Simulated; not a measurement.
# Ga2NH (singlet): correlated methods under varied settings at a displaced geometry (v1)

Aim: run Ga2NH (singlet) at one geometry under a spread of methods and options, and see what each costs and gives.

Computed with an electronic-structure code, Gaussian basis. Level: the settings change from run to run.

15 further runs of the same task are left out: 5 that didn't finish, 10 set aside as unsound or not needed. Runs told in other sessions of the task aren't counted.

**1. The system**

The geometry is a PBE0/def2-TZVP stationary point (not a proven minimum) with its atoms shifted at random (size 0.040 Å). No spin-orbit coupling is included. The filled d shell of Ga may be among the frozen orbitals whatever the setting's name suggests.

4 atoms, charge 0, spin multiplicity 1.

Atoms are counted from 1 here; the program's logs count them from 0.

Bond lengths: Ga1–N2 1.824 Å, N2–Ga3 1.642 Å, Ga3–H4 1.563 Å. Angles: Ga1–N2–Ga3 176.9°, N2–Ga3–H4 173.0°.

As a file:

```xyz
4
Ga2HN
Ga    0.0023   -0.0018   -2.5780
N     0.0015   -0.0180   -0.7538
Ga    0.0495    0.0413    0.8866
H    -0.0533   -0.0215    2.4452
```

**2. CCSD on RHF/6-31G***

in.yaml

```yaml
crystal:
  periodic: [false, false, false]
  atoms:
    - {symbol: Ga, position_ang: [0.002337, -0.001845, -2.577954]}
    - {symbol: N, position_ang: [0.001504, -0.017987, -0.753807]}
    - {symbol: Ga, position_ang: [0.049468, 0.041323, 0.886580]}
    - {symbol: H, position_ang: [-0.053309, -0.021491, 2.445182]}
basis:
  gaussian: {orbitals: "6-31G*"}
magnetization: {spin_polarized: false}
hamiltonian: {pseudopotentials: {relativity: none}}
correlation: {method: ccsd, electrons: outside_noble_gas}
accuracy: high
```

On the command line:

```console
> dft run in.yaml --threads 1 --pin off --events-out ev --progress --plain --max-ram 2393MiB
```

Log:

```text
Functional definition: HF
  name "HF"
  cite "Fock, Z. Phys. 61, 126 (1930) doi:10.1007/BF01340294"
  parent pbe
  exchange = exact_x
  correlation = 0
1510 factors; integrals over basis functions are off by at most 6.1e-9 eV
mean field evaluation 1: about -106142.2459 eV, gradient 5.4e1 eV
mean field evaluation 2: about -106142.3458 eV, gradient 5.5e1 eV
mean field evaluation 4: about -106149.4031 eV, gradient 5.2e0 eV
mean field evaluation 8: about -106149.5416 eV, gradient 5.9e-1 eV
mean field evaluation 16: about -106149.5432 eV, gradient 6.5e-7 eV
mean field -106149.54321819 eV, -3900.9237625240 hartree, gradient 2.3e-8 eV, S^2 0.000000; 0 other end points of the search recorded, 0 dependent functions left out
29 core orbitals not correlated: weight in the atoms' cores, before any rotation towards them, 0.952 or more for the frozen orbitals, at most 0.069 for the correlated occupied ones
reference -106149.54321819 eV, -3900.9237625240 hartree; 6, 6 occupied and 52, 52 virtual orbitals, 1510 factors
second order -7.59980080 eV of doubles, -0.00000000 eV of singles
cycle   1  -7.36736400 eV  change    2.3e-1 eV  update   1.4e-1
cycle   2  -7.75642991 eV  change   -3.9e-1 eV  update   5.6e-2
cycle   3  -7.90837624 eV  change   -1.5e-1 eV  update   2.8e-2
cycle   4  -7.89926976 eV  change    9.1e-3 eV  update   7.0e-3
cycle   5  -7.90114375 eV  change   -1.9e-3 eV  update   3.1e-3
cycle   6  -7.90189278 eV  change   -7.5e-4 eV  update   9.2e-4
cycle   7  -7.90146579 eV  change    4.3e-4 eV  update   5.2e-4
cycle   8  -7.90152668 eV  change   -6.1e-5 eV  update   1.4e-4
cycle   9  -7.90155272 eV  change   -2.6e-5 eV  update   6.0e-5
cycle  10  -7.90152210 eV  change    3.1e-5 eV  update   2.1e-5
cycle  11  -7.90153034 eV  change   -8.2e-6 eV  update   9.5e-6
cycle  12  -7.90153540 eV  change   -5.1e-6 eV  update   3.4e-6
cycle  13  -7.90153900 eV  change   -3.6e-6 eV  update   1.5e-6
cycle  14  -7.90154011 eV  change   -1.1e-6 eV  update   4.6e-7
cycle  15  -7.90153981 eV  change    3.1e-7 eV  update   2.3e-7
cycle  16  -7.90153954 eV  change    2.7e-7 eV  update   1.1e-7
cycle  17  -7.90153953 eV  change    8.2e-9 eV  update   6.4e-8
cycle  18  -7.90153954 eV  change   -7.2e-9 eV  update   3.6e-8
cycle  19  -7.90153956 eV  change   -1.8e-8 eV  update   1.6e-7
cycle  20  -7.90153959 eV  change   -3.7e-8 eV  update   5.8e-8
cycle  21  -7.90153958 eV  change    1.6e-8 eV  update   2.1e-8
cycle  22  -7.90153959 eV  change   -1.1e-8 eV  update   9.2e-9
cycle  23  -7.90153959 eV  change   -6.5e-9 eV  update   3.8e-9
cycle  24  -7.90153959 eV  change  -3.1e-10 eV  update   2.0e-9
cycle  25  -7.90153959 eV  change  -3.3e-10 eV  update  7.7e-10
Total energy: -106157.44475779 eV, -3901.2141387483 hartree
```

Run time: 6.5 s. Hardware: 1 thread of Arm Neoverse V1, shared host; peak memory 0.27 GiB.

From the report: correlation -7.9015 eV; T1 0.026; largest double amplitude 0.05.

**3. MP2 on RHF/def2-SVP**

Edit in.yaml of step 2 so:

```diff
@@ -8,6 +8,4 @@
 basis:
-  gaussian: {orbitals: "6-31G*"}
+  gaussian: {orbitals: def2-SVP, fitting: {mean_field: def2-universal-jkfit}}
 magnetization: {spin_polarized: false}
-hamiltonian: {pseudopotentials: {relativity: none}}
-correlation: {method: ccsd, electrons: outside_noble_gas}
-accuracy: high
+correlation: {method: mp2, electrons: valence}
```

Launched as before.

Log:

```text
Functional definition: HF
  name "HF"
  cite "Fock, Z. Phys. 61, 126 (1930) doi:10.1007/BF01340294"
  parent pbe
  exchange = exact_x
  correlation = 0
627 factors; integrals over basis functions are off by at most 3.5e-1 eV
mean field evaluation 1: about -106143.5435 eV, gradient 5.2e1 eV
mean field evaluation 2: about -106139.7125 eV, gradient 6.4e1 eV
mean field evaluation 4: about -106150.2961 eV, gradient 9.9e-1 eV
mean field evaluation 8: about -106150.3038 eV, gradient 1.7e-6 eV
mean field -106150.30381238 eV, -3900.9517138447 hartree, gradient 1.7e-6 eV, S^2 0.000000; 0 other end points of the search recorded, 0 dependent functions left out
19 core orbitals not correlated: weight in the atoms' cores, before any rotation towards them, 1.000 or more for the frozen orbitals, at most 0.000 for the correlated occupied ones
reference -106150.30381238 eV, -3900.9517138447 hartree; 16, 16 occupied and 48, 48 virtual orbitals, 627 factors
second order -15.84738019 eV of doubles, -0.00000000 eV of singles
Total energy: -106166.15119257 eV, -3901.5340943251 hartree
```

Run time: 1.2 s. Hardware: 1 thread of Arm Neoverse V1, shared host.

**4. MP2 on RHF/cc-pVDZ**

Edit in.yaml of step 3 so:

```diff
@@ -8,4 +8,5 @@
 basis:
-  gaussian: {orbitals: def2-SVP, fitting: {mean_field: def2-universal-jkfit}}
+  gaussian: {orbitals: cc-pVDZ}
 magnetization: {spin_polarized: false}
-correlation: {method: mp2, electrons: valence}
+correlation: {method: mp2, electrons: outside_noble_gas}
+scf: {lower_state_search: full}
```

Launched as before.

Log:

```text
Functional definition: HF
  name "HF"
  cite "Fock, Z. Phys. 61, 126 (1930) doi:10.1007/BF01340294"
  parent pbe
  exchange = exact_x
  correlation = 0
828 factors; integrals over basis functions are off by at most 9.6e-4 eV
mean field evaluation 1: about -106156.5326 eV, gradient 5.2e1 eV
mean field evaluation 2: about -106156.5479 eV, gradient 5.2e1 eV
mean field evaluation 4: about -106163.1546 eV, gradient 4.5e0 eV
mean field evaluation 8: about -106163.2524 eV, gradient 1.7e-3 eV
mean field -106163.25244027 eV, -3901.4275671429 hartree, gradient 2.8e-6 eV, S^2 0.000000; 0 other end points of the search recorded, 0 dependent functions left out
29 core orbitals not correlated: weight in the atoms' cores, before any rotation towards them, 0.957 or more for the frozen orbitals, at most 0.062 for the correlated occupied ones
reference -106163.25244027 eV, -3901.4275671429 hartree; 6, 6 occupied and 38, 38 virtual orbitals, 828 factors
second order -7.70490774 eV of doubles, -0.00000000 eV of singles
Total energy: -106170.95734801 eV, -3901.7107172798 hartree
```

Run time: 1.8 s. Hardware: 1 thread of Arm Neoverse V1, shared host.

**5. NEVPT2(4,3)/6-31G**

Edit in.yaml of step 4 so:

```diff
@@ -8,5 +8,4 @@
 basis:
-  gaussian: {orbitals: cc-pVDZ}
-magnetization: {spin_polarized: false}
-correlation: {method: mp2, electrons: outside_noble_gas}
-scf: {lower_state_search: full}
+  gaussian: {orbitals: 6-31G, point_charges: [{charge: 1.00, position_ang: [3.218, 0.313, 0.195]}]}
+correlation: {method: sc_nevpt2, electrons: outside_noble_gas, active_space: {window: {electrons: 4, orbitals: 3}}}
+output: {forces: true}
```

Same command.

Log:

```text
Functional definition: HF
  name "HF"
  cite "Fock, Z. Phys. 61, 126 (1930) doi:10.1007/BF01340294"
  parent pbe
  exchange = exact_x
  correlation = 0
672 factors; integrals over basis functions are off by at most 5.2e-4 eV
mean field evaluation 1: about -106139.3623 eV, gradient 5.5e1 eV
mean field evaluation 2: about -106139.4131 eV, gradient 5.5e1 eV
mean field evaluation 4: about -106147.0252 eV, gradient 5.5e0 eV
mean field evaluation 8: about -106147.1784 eV, gradient 2.9e-1 eV
mean field -106147.18038639 eV, -3900.8369300568 hartree, gradient 5.5e-6 eV, S^2 0.000000; 0 other end points of the search recorded, 0 dependent functions left out; unrestricted orbitals would lower it
reference -106147.18038639 eV, -3900.8369300568 hartree; 35, 35 occupied and 34, 34 virtual orbitals, 672 factors
state -106147.92073815 eV, -3900.8641374820 hartree
state -106147.92073815 eV, -3900.8641374820 hartree; corrected -106152.44930815 eV, -3901.0305593601 hartree
the calculation of the forces begins
WARN: the results are in doubt because close orbitals or states may skew the forces
Total energy: -106152.44930815 eV, -3901.0305593601 hartree
Atom 0 at     0.002337    -0.001845    -2.577954 Å, force    -0.181609    -0.012239    -1.464471 eV/Å
Atom 1 at     0.001504    -0.017987    -0.753807 Å, force     1.172677     0.089904    -1.163521 eV/Å
Atom 2 at     0.049468     0.041323     0.886580 Å, force    -0.986721    -0.129397     3.109414 eV/Å
Atom 3 at    -0.053309    -0.021491     2.445182 Å, force     0.225506     0.091249    -0.188473 eV/Å
Dipole moment:    -0.374507     0.001491     0.487736 e Å
In doubt: close orbitals or states may skew the forces
```

Wall time 9.5 s (1 thread of Arm Neoverse V1, shared host).

From the report: 9 determinants; active occupations 2.00, 1.90, 0.11. Mind the lines of doubt at the end of the log.

**6. CISD/cc-pVDZ**

in.yaml

```yaml
crystal:
  periodic: [false, false, false]
  atoms:
    - {symbol: Ga, position_ang: [0.002337, -0.001845, -2.577954]}
    - {symbol: N, position_ang: [0.001504, -0.017987, -0.753807]}
    - {symbol: Ga, position_ang: [0.049468, 0.041323, 0.886580]}
    - {symbol: H, position_ang: [-0.053309, -0.021491, 2.445182]}
basis:
  gaussian: {orbitals: cc-pVDZ}
correlation: {active_space: {ras: {orbitals: [6, 0, 38], electrons: 12, max_holes: 2, max_particles: 2}, fixed_orbitals: true}}
accuracy: high
```

The command is unchanged.

Log:

```text
Functional definition: HF
  name "HF"
  cite "Fock, Z. Phys. 61, 126 (1930) doi:10.1007/BF01340294"
  parent pbe
  exchange = exact_x
  correlation = 0
1503 factors; integrals over basis functions are off by at most 4.4e-9 eV
mean field evaluation 1: about -106156.5284 eV, gradient 5.2e1 eV
mean field evaluation 2: about -106156.5475 eV, gradient 5.2e1 eV
mean field evaluation 4: about -106163.1550 eV, gradient 4.5e0 eV
mean field evaluation 8: about -106163.2528 eV, gradient 1.7e-3 eV
mean field -106163.25281812 eV, -3901.4275810286 hartree, gradient 2.5e-8 eV, S^2 0.000000; 0 other end points of the search recorded, 0 dependent functions left out
reference -106163.25281812 eV, -3901.4275810286 hartree; 35, 35 occupied and 38, 38 virtual orbitals, 1503 factors
state -106170.30840283 eV, -3901.6868689841 hartree
Total energy: -106170.30840283 eV, -3901.6868689841 hartree
```

It took 4.4 s on 1 thread of Arm Neoverse V1, shared host.

From the report: 73,531 determinants.

**7. BCCD on UHF/cc-pVDZ**

Edit in.yaml of step 6 so:

```diff
@@ -9,3 +9,3 @@
   gaussian: {orbitals: cc-pVDZ}
-correlation: {active_space: {ras: {orbitals: [6, 0, 38], electrons: 12, max_holes: 2, max_particles: 2}, fixed_orbitals: true}}
-accuracy: high
+magnetization: {spin_polarized: true, initial_magnetization: 0}
+correlation: {method: bccd, electrons: outside_noble_gas}
```

Launched as before.

Log:

```text
Functional definition: HF
  name "HF"
  cite "Fock, Z. Phys. 61, 126 (1930) doi:10.1007/BF01340294"
  parent pbe
  exchange = exact_x
  correlation = 0
828 factors; integrals over basis functions are off by at most 9.6e-4 eV
mean field evaluation 1: about -106156.5326 eV, gradient 3.6e1 eV
mean field evaluation 2: about -106156.5479 eV, gradient 3.6e1 eV
mean field evaluation 4: about -106163.1548 eV, gradient 3.2e0 eV
mean field evaluation 8: about -106163.2524 eV, gradient 1.4e-3 eV
mean field evaluation 16: about -106163.2362 eV, gradient 1.9e-1 eV
mean field evaluation 32: about -106163.2149 eV, gradient 6.7e-1 eV
mean field evaluation 64: about -106159.4245 eV, gradient 1.4e1 eV
mean field evaluation 96: about -106160.2420 eV, gradient 7.9e-1 eV
mean field evaluation 128: about -106158.5395 eV, gradient 1.4e1 eV
mean field evaluation 160: about -106158.8114 eV, gradient 1.5e0 eV
mean field evaluation 192: about -106159.8458 eV, gradient 2.5e-3 eV
mean field evaluation 224: about -106159.7713 eV, gradient 1.0e-2 eV
mean field evaluation 256: about -106159.6072 eV, gradient 7.6e-1 eV
mean field evaluation 288: about -106160.4557 eV, gradient 3.9e-1 eV
mean field -106163.25244027 eV, -3901.4275671429 hartree, gradient 9.6e-7 eV, S^2 0.000000; 12 other end points of the search recorded, 0 dependent functions left out
determinant -106163.25244027 eV, -3901.4275671429 hartree, with singles and doubles -106171.29830658 eV, -3901.7232472762 hartree
determinant -106160.45674562 eV, -3901.3248272596 hartree, with singles and doubles -106167.32177667 eV, -3901.5771124971 hartree
determinant -106160.25191389 eV, -3901.3172998324 hartree, with singles and doubles -106167.15973669 eV, -3901.5711576377 hartree
determinant -106159.84577682 eV, -3901.3023745700 hartree, with singles and doubles -106167.61240376 eV, -3901.5877928457 hartree
determinant -106159.77118470 eV, -3901.2996333605 hartree, with singles and doubles -106167.60273910 eV, -3901.5874376762 hartree
29 core orbitals not correlated: weight in the atoms' cores, before any rotation towards them, 0.957 or more for the frozen orbitals, at most 0.062 for the correlated occupied ones
reference -106163.25244027 eV, -3901.4275671429 hartree; 6, 6 occupied and 38, 38 virtual orbitals, 828 factors
second order -7.70490779 eV of doubles, -0.00000000 eV of singles
cycle   1  -7.98058344 eV  change    6.5e-2 eV  update   2.4e-2
cycle   2  -8.00119954 eV  change   -2.1e-2 eV  update   1.2e-2
cycle   3  -8.00607022 eV  change   -4.9e-3 eV  update   3.0e-3
cycle   4  -8.00283156 eV  change    3.2e-3 eV  update   6.1e-4
cycle   5  -8.00289142 eV  change   -6.0e-5 eV  update   2.9e-4
cycle   6  -8.00296073 eV  change   -6.9e-5 eV  update   7.9e-5
cycle   7  -8.00296231 eV  change   -1.6e-6 eV  update   4.2e-5
cycle   8  -8.00294113 eV  change    2.1e-5 eV  update   1.3e-5
cycle   9  -8.00294085 eV  change    2.8e-7 eV  update   6.1e-6
Total energy: -106171.25538112 eV, -3901.7216697945 hartree
```

It took 30 s on 1 thread of Arm Neoverse V1, shared host.

From the report: ⟨S²⟩ of the determinant 0.000 (pure singlet: 0.00); correlation -8.0029 eV; largest double amplitude 0.06.

[end of part 1 of 2]
